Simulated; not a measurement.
**CoO: structure types compared**

Which of 2 starting structures gives the lowest energy for CoO? Each is relaxed alike.

Method: DFT PBE, scalar-relativistic, plane waves, PAW.

1 further run of the same task is left out (it didn't finish).

### 1 Starting point

It takes space group R3m (No. 160, trigonal). The conventional cell has a = 3.204 Å, b = 3.204 Å, c = 7.699 Å, α = 90.00°, β = 90.00°, γ = 120.00°. Around Co (site symmetry 3m) lie 4 O at 1.91 to 1.96 Å. Around O (site symmetry 3m) lie 4 Co at 1.91 to 1.96 Å.

Structure file:

```cif
data_structure
_symmetry_space_group_name_H-M 'P 1'
_symmetry_Int_Tables_number 1
_cell_length_a 5.4562
_cell_length_b 5.4562
_cell_length_c 5.4562
_cell_angle_alpha 34.153
_cell_angle_beta 34.153
_cell_angle_gamma 34.153
_cell_volume 45.65
loop_
_atom_site_label
_atom_site_type_symbol
_atom_site_fract_x
_atom_site_fract_y
_atom_site_fract_z
_atom_site_occupancy
Co1 Co 0.99949 0.99949 0.99949 1
Co2 Co 0.49949 0.49949 0.49949 1
O1 O 0.37550 0.37550 0.37550 1
O2 O 0.87553 0.87553 0.87553 1
```

This is candidate A: structure listed in a database for this formula (R3m, No. 160).

### 2 A first look at the start (candidate A)

Contents of input.yaml:

```yaml
crystal:
  lattice:
    - [1.6022198417, 0.9250420569, 5.1329417806]
    - [-1.6022198417, 0.9250420569, 5.1329417806]
    - [0.0, -1.8500841138, 5.1329417806]
  atoms:
    - { symbol: Co, position: [0.99948773, 0.99948773, 0.99948773], spin: 3.0 }
    - { symbol: Co, position: [0.49949059, 0.49949059, 0.49949059], spin: 3.0 }
    - { symbol: O, position: [0.37549553, 0.37549553, 0.37549553] }
    - { symbol: O, position: [0.8755255, 0.8755255, 0.8755255] }
basis:
  ecutwfc: 420
kpoints:
  mp_grid: { grid: [6, 6, 6] }
hamiltonian:
  xc: pbe
scf:
  occupations: { method: gaussian, width: 0.1 }
  lower_state_search: "off"
output:
  forces: true
  stress: true
  eigenvalues: true
  populations: true
magnetization:
  spin_polarized: true
```

Launch:

```sh
$ dft run input.yaml --threads 1 --pin off --max-ram 2560MiB --backend cpu --events-out ev --progress --plain --runs-dir out
```

What it wrote:

```text
Warning: RAYON_NUM_THREADS=1 ignored (pool sized by the plan → 1); use --threads N
basis.fft_grid_basis auto: the FFT boxes are laid along the combinations [[1, 0, -1], [0, 1, -1], [0, 0, 1]] of the cell's own vectors, 3.204, 3.204 and 5.456 Å long. The dense box has 24×24×40 points. Along the cell's own vectors, as sized, it would have 40×40×40, 2.78 times as many. Of the 6 symmetry operations that the crystal satisfies within crystal.symmetry.tolerance (time reversal apart; of a slab, those that keep its plane) the dense box along the cell's own vectors carries 6, and the one as laid loses 4 of those. basis.fft_grid_basis: typed keeps the cell's own vectors: state it where this run's energies or levels are differenced outside the engine with another run's, or held beside a run that keeps those vectors.
Engine: dft, aarch64-unknown-linux-gnu
Pseudopotentials: kind: paw
Pseudopotential: Co, paw, valence charge 17, recommended cutoff 420 eV (normal), Co.paw
Pseudopotential: O, paw, valence charge 6, recommended cutoff 420 eV (normal), O.paw
Functional definition: PBE
  parameter kappa = 0.804
  parameter beta = 0.06672455060314922
  exchange = pbe_x(kappa = kappa, mu = beta*pi^2/3)
  correlation = pbe_c(beta = beta)
Crystal: 4 atoms, lattice volume = 45.646 Å³
Basis set: ecut = 420 eV, 911 PW (Γ), FFT grids on a1−a3, a2−a3, a3, exchange–correlation on 48×48×80 points (8 copies of the dense FFT grid, shifted against one another)
Bands: 32, of which v1, the nominal top of the filled ones, is band 23 counted from 1 (22 counted from 0)
Symmetry: 6 space group operations
Space group: R3m (ITA 160), of the structure as read, at distance tolerance 3.6e-5 Å
Magnetic group: BNS 160.65 (UNI 1295), of the structure as read, at distance tolerance 3.6e-5 Å
k-points: 32 of 216 (time reversal used)
Non-local potential: Co, projectors of the file, l = 0: 3, l = 1: 2, l = 2: 3, l = 3: 1
Non-local potential: O, projectors of the file, l = 0: 2, l = 1: 2, l = 2: 1
PAW form: soft (Blöchl's): semilocal exchange-correlation on the pseudo side does not see the compensation charge
PAW one-centre angular grid: Co, 590 points (default); XC on 64 Gauss nodes
PAW one-centre angular grid: O, 110 points (default); XC on 64 Gauss nodes
Initial density: superposition of atomic densities (chi_scale 0.1, normalization cell, long waves kept (reshape's long-wave potential 0.00 eV rms))
Starting moments: Σ|m| = 6 μB on 2 of 4 sites
Initial wavefunctions: pseudopotential atomic-orbital guess
Functional: x = pbe(κ = 0.804, μ = 0.2195149727645171), c = pbe(β = 0.06672455060314922)
SCF iter   1: F=—  HF=-11389.277345 eV  |F-HF|=—  |Δ(HF+E_count)|=         —  Δρ=3.17e-1 (↑6.86e-2 ↓3.17e-1)  dr2=4.52e1  dr2_m=9.00e0  M=3.077 μB ∫|m|=3.077 μB  β_m=0.30  ethr=3.10e-3  ⟨swp⟩=5.3  Hψ=7343  notcnv=0  defer=2
preconditioner: auto → Kerker (q_TF=auto, 2.732 Å⁻¹)  [metal: Δε(μ)=0.009 eV  Ē_g=12.358 eV  σ=0.100 eV  W_gap=0.05  n_scr=16 (ndim 8)  ℏωp=30.1 eV  f_vac=0.000  D(μ)=3.21/eV (n_scr^D=28)]
spin=Collinear: Kerker preconditioning applied to the charge; magnetization (m = ρ↑ − ρ↓) channel mixes plain (no charge-response kernel on spin).
SCF iter   2: F=—  HF=-11385.154358 eV  |F-HF|=—  |Δ(HF+E_count)|=    4.12e0  Δρ=6.67e-2 (↑6.67e-2 ↓5.24e-2)  dr2=3.08e0  dr2_m=1.69e-1  M=6.001 μB ∫|m|=6.010 μB  β_m=0.30  ethr=3.10e-3  ⟨swp⟩=3.0  Hψ=4802  notcnv=0  defer=184
SCF iter   3: F=—  HF=-11384.693994 eV  |F-HF|=—  |Δ(HF+E_count)|=   4.60e-1  Δρ=3.90e-2 (↑3.90e-2 ↓3.02e-2)  dr2=6.97e-1  dr2_m=2.40e-1  M=5.788 μB ∫|m|=5.793 μB  β_m=0.30  ethr=3.10e-3  ⟨swp⟩=2.2  Hψ=3407  notcnv=0  defer=195
Mixer restart at iter 3: flushing history
spin-set hold released at iteration 3 (the charge has settled, or the pull on large starting moments outlasts its swing): the magnetisation degrees of freedom join the quasi-Newton model from the next iteration; the mixer history was flushed
SCF iter   4: F=—  HF=-11384.707836 eV  |F-HF|=—  |Δ(HF+E_count)|=   1.38e-2  Δρ=3.25e-2 (↑2.69e-2 ↓3.25e-2)  dr2=4.29e-1  dr2_m=2.31e-1  M=5.659 μB ∫|m|=5.664 μB  β_m=0.65  ethr=1.52e-3  ⟨swp⟩=2.0  Hψ=2631  notcnv=0  defer=195
SCF iter   5: F=—  HF=-11384.886544 eV  |F-HF|=—  |Δ(HF+E_count)|=   1.79e-1  Δρ=8.46e-2 (↑1.82e-2 ↓8.46e-2)  dr2=3.98e0  dr2_m=6.16e-1  M=5.637 μB ∫|m|=5.649 μB  β_m=0.27  ethr=9.34e-4  ⟨swp⟩=2.2  Hψ=2857  notcnv=0  defer=195  recentre
SCF iter   6: F=—  HF=-11384.819857 eV  |F-HF|=—  |Δ(HF+E_count)|=   6.67e-2  Δρ=4.49e-2 (↑2.10e-2 ↓4.49e-2)  dr2=1.20e0  dr2_m=1.86e-1  M=5.702 μB ∫|m|=5.710 μB  β_m=0.37  ethr=9.34e-4  ⟨swp⟩=2.0  Hψ=3022  notcnv=0  defer=195
SCF iter   7: F=—  HF=-11384.848970 eV  |F-HF|=—  |Δ(HF+E_count)|=   2.91e-2  Δρ=6.23e-3 (↑5.28e-3 ↓6.23e-3)  dr2=2.54e-2  dr2_m=3.24e-3  M=5.541 μB ∫|m|=5.551 μB  β_m=0.63  ethr=9.34e-4  ⟨swp⟩=2.1  Hψ=3168  notcnv=0  defer=192
SCF iter   8: F=—  HF=-11384.857157 eV  |F-HF|=—  |Δ(HF+E_count)|=   8.19e-3  Δρ=4.69e-3 (↑2.02e-3 ↓4.69e-3)  dr2=1.27e-2  dr2_m=1.82e-3  M=5.520 μB ∫|m|=5.528 μB  β_m=0.62  ethr=5.52e-5  ⟨swp⟩=1.9  Hψ=3270  notcnv=0  defer=192
SCF iter   9: F=—  HF=-11384.858400 eV  |F-HF|=—  |Δ(HF+E_count)|=   1.24e-3  Δρ=1.61e-3 (↑1.04e-3 ↓1.61e-3)  dr2=1.15e-3  dr2_m=2.33e-4  M=5.511 μB ∫|m|=5.518 μB  β_m=0.81  ethr=2.77e-5  ⟨swp⟩=1.2  Hψ=1873  notcnv=0  defer=192
SCF iter  10: F=—  HF=-11384.859308 eV  |F-HF|=—  |Δ(HF+E_count)|=   9.09e-4  Δρ=1.18e-3 (↑5.79e-4 ↓1.18e-3)  dr2=9.55e-4  dr2_m=1.23e-4  M=5.507 μB ∫|m|=5.513 μB  β_m=0.81  ethr=2.50e-6  ⟨swp⟩=2.0  Hψ=2723  notcnv=0  defer=192
SCF iter  11: F=—  HF=-11384.859382 eV  |F-HF|=—  |Δ(HF+E_count)|=   7.37e-5  Δρ=4.80e-4 (↑2.22e-4 ↓4.80e-4)  dr2=1.51e-4  dr2_m=2.06e-5  M=5.504 μB ∫|m|=5.510 μB  β_m=0.85  ethr=2.08e-6  ⟨swp⟩=1.3  Hψ=2019  notcnv=0  defer=192
SCF iter  12: F=—  HF=-11384.859386 eV  |F-HF|=—  |Δ(HF+E_count)|=   3.65e-6  Δρ=2.50e-4 (↑9.15e-5 ↓2.50e-4)  dr2=3.16e-5  dr2_m=5.94e-6  M=5.502 μB ∫|m|=5.508 μB  β_m=0.86  ethr=3.29e-7  ⟨swp⟩=1.7  Hψ=2347  notcnv=0  defer=192
SCF iter  13: F=—  HF=-11384.859279 eV  |F-HF|=—  |Δ(HF+E_count)|=   1.06e-4  Δρ=1.67e-4 (↑4.61e-5 ↓1.67e-4)  dr2=1.68e-5  dr2_m=2.16e-6  M=5.502 μB ∫|m|=5.508 μB  β_m=0.84  ethr=6.87e-8  ⟨swp⟩=2.5  Hψ=2779  notcnv=0  defer=192
SCF iter  14: F=—  HF=-11384.859279 eV  |F-HF|=—  |Δ(HF+E_count)|=   3.81e-7  Δρ=6.06e-5 (↑1.84e-5 ↓6.06e-5)  dr2=2.31e-6  dr2_m=2.66e-7  M=5.502 μB ∫|m|=5.508 μB  β_m=0.92  ethr=3.65e-8  ⟨swp⟩=1.0  Hψ=1856  notcnv=0  defer=192
SCF iter  15: F=—  HF=-11384.859279 eV  |F-HF|=—  |Δ(HF+E_count)|=   4.16e-8  Δρ=2.63e-5 (↑6.61e-6 ↓2.63e-5)  dr2=3.46e-7  dr2_m=6.35e-8  M=5.502 μB ∫|m|=5.508 μB  β_m=0.83  ethr=5.03e-9  ⟨swp⟩=1.2  Hψ=1869  notcnv=0  defer=192
SCF iter  16: F=-11384.859279 eV  HF=-11384.859279 eV  |F-HF|=1.45e-8  |Δ(HF+E_count)|=   1.24e-8  Δρ=5.48e-6 (↑2.15e-6 ↓5.48e-6)  dr2=1.84e-8  dr2_m=1.66e-9  M=5.502 μB ∫|m|=5.508 μB  ethr=2.17e-10  ⟨swp⟩=9.2  Hψ=7737  notcnv=0
SCF 1 converged in 16 iterations: F = -11384.859279 eV  dr2 = 1.84e-8
SCF converged after 16 iterations
Magnetization: 5.5019 μB (25.7509 up, 20.2491 down)
Absolute magnetization: 5.5076 μB (∫|ρ↑−ρ↓|, with the PAW one-centre terms)
Spin contamination: 0.0254 ħ² per cell (⟨S²⟩ above its minimum at these occupations)
Per-site moments (μB) at R_I (Å): [(2.196423852786051, 0.7874100006093925), (2.1966903752267224, 0.7876185372767301), (0.297675134812905, 0.7876185372767301), (0.2976903387913213, 0.7874100006093925)]
Free energy (F): -11384.859279 eV
Harris-Foulkes:  -11384.859279 eV  (|F-HF|=1.45e-8)
Internal energy: -11384.841711 eV  (E = F + TS)
E sigma→0 (E₀):  -11384.850495 eV
Entropy (-TS):   -0.017568 eV (-4.392 meV/atom)
Fermi energy:    11.082869 eV
--- Per-component energies (eV) ---
  E_band       = -735.564058
  E_kinetic    = 1238.096297
  E_local      = -7745.599239  (includes V_loc(G=0)·N_el)
  E_nonlocal   = 1024.497439
  E_hartree    = 3195.615086
  E_xc         = -457.538187
  E_vxc        = -587.934753  (∫ρ·V_xc dr)
  E_paw        = -3352.508503  (= ΣΔE_a)
  E_vpaw       = -1055.863322  (= ΣTr[D̂ρ^β])
  E_aug_tail   = 0.005225  (compensation charges beyond the density's cutoff)
  E_ewald      = -5287.409829
  E_smearing   = -0.017568  (= −TS)
  E_closure    = 0.000000  (closes the sum)
  Σ components = -11384.859279   (vs F -11384.859279, Δ=0.00e0)
--- Forces (eV/Å), atoms counted from 1 ---
  atom   1  Co    -0.00000000    -0.00000000     0.25839138
  atom   2  Co    -0.00000000    -0.00000000     0.25538074
  atom   3  O      0.00000000     0.00000000    -0.25309484
  atom   4  O      0.00000000     0.00000000    -0.26065719
  max |Σ_I F_I| component: 2.01e-5 eV/Å
--- Stress (GPa, compression-positive) ---
       -1.985979       0.000000       0.000000
        0.000000      -1.985979      -0.000000
        0.000000      -0.000000       3.608460
  P = ⅓ Tr σ = -0.1212 GPa (-1.212 kbar)
--- Band table (eV; the first three rows and the last of 64) ---
  k-point 0 ↑: bands = ["-85.4306", "-85.4288", "-48.7534", "-48.7301", "-48.6989", "-48.6989", "-48.6950", "-48.6950", "-9.0006", "-8.3385", "4.0939", "4.8531", "4.9066", "4.9066", "5.3283", "5.3283", "8.5284", "8.8960", "8.8960", "8.9226", "8.9226", "10.4471", "10.4471", "11.1697", "11.3435", "11.3435", "11.4985", "16.7263", "18.2771", "24.4542", "24.4542", "25.0086"]
  k-point 1 ↑: bands = ["-85.4303", "-85.4286", "-48.7514", "-48.7313", "-48.7024", "-48.6996", "-48.6990", "-48.6962", "-8.8600", "-8.2896", "4.3348", "4.5771", "4.9455", "5.0036", "5.1684", "5.4302", "8.3423", "8.7570", "8.7943", "8.9285", "8.9598", "10.0437", "10.4028", "10.6427", "11.0860", "11.2861", "12.5057", "17.6103", "18.3863", "22.6224", "23.4395", "24.6588"]
  k-point 2 ↑: bands = ["-85.4295", "-85.4284", "-48.7464", "-48.7347", "-48.7091", "-48.7072", "-48.7008", "-48.6987", "-8.5432", "-8.2180", "4.1855", "4.5829", "5.0823", "5.1276", "5.2458", "5.5779", "7.9104", "8.5140", "8.7124", "9.0258", "9.0278", "9.7050", "9.7179", "10.2188", "10.4642", "10.8010", "14.6146", "18.0442", "19.4742", "21.0896", "21.3550", "23.6520"]
  k-point 31 ↓: bands = ["-82.6105", "-82.6099", "-45.9812", "-45.9806", "-45.9454", "-45.9454", "-45.9448", "-45.9448", "-8.1521", "-8.1516", "5.0901", "5.0912", "6.2408", "6.2408", "6.2416", "6.2416", "10.5502", "10.5502", "10.5505", "10.5505", "12.3350", "12.3363", "13.3440", "13.3440", "13.3447", "13.3447", "14.4222", "14.4237", "22.0497", "22.0532", "25.6658", "25.6658"]
--- Löwdin populations: 4 sites ---
  site symbol       q [e]    m [muB]
     0     Co     15.9528     2.3083
     1     Co     15.9530     2.3084
     2      O      6.8930     0.4326
     3      O      6.8930     0.4327
  spilling = 0.006699 (of n_electrons = 46.000000)
```

It took 13 s on 1 thread of Arm Neoverse V1, shared host; peak memory 0.32 GiB.

Per atom:

| atom | moment in the atom's sphere (μB) | Löwdin electrons |
| --- | --- | --- |
| Co1 | 2.20 | 15.95 |
| Co2 | 2.20 | 15.95 |
| O3 | 0.30 | 6.89 |
| O4 | 0.30 | 6.89 |

The Löwdin counts miss 0.31 of the 46 electrons, which the atomic orbitals do not span, so they are no charges.

The probe gives pressure -0.1 GPa, largest force 0.26 eV/Å, gap on this mesh none (metal). The gap decides the next run's mesh: 18×18×18 points.

[end of part 1 of 4]
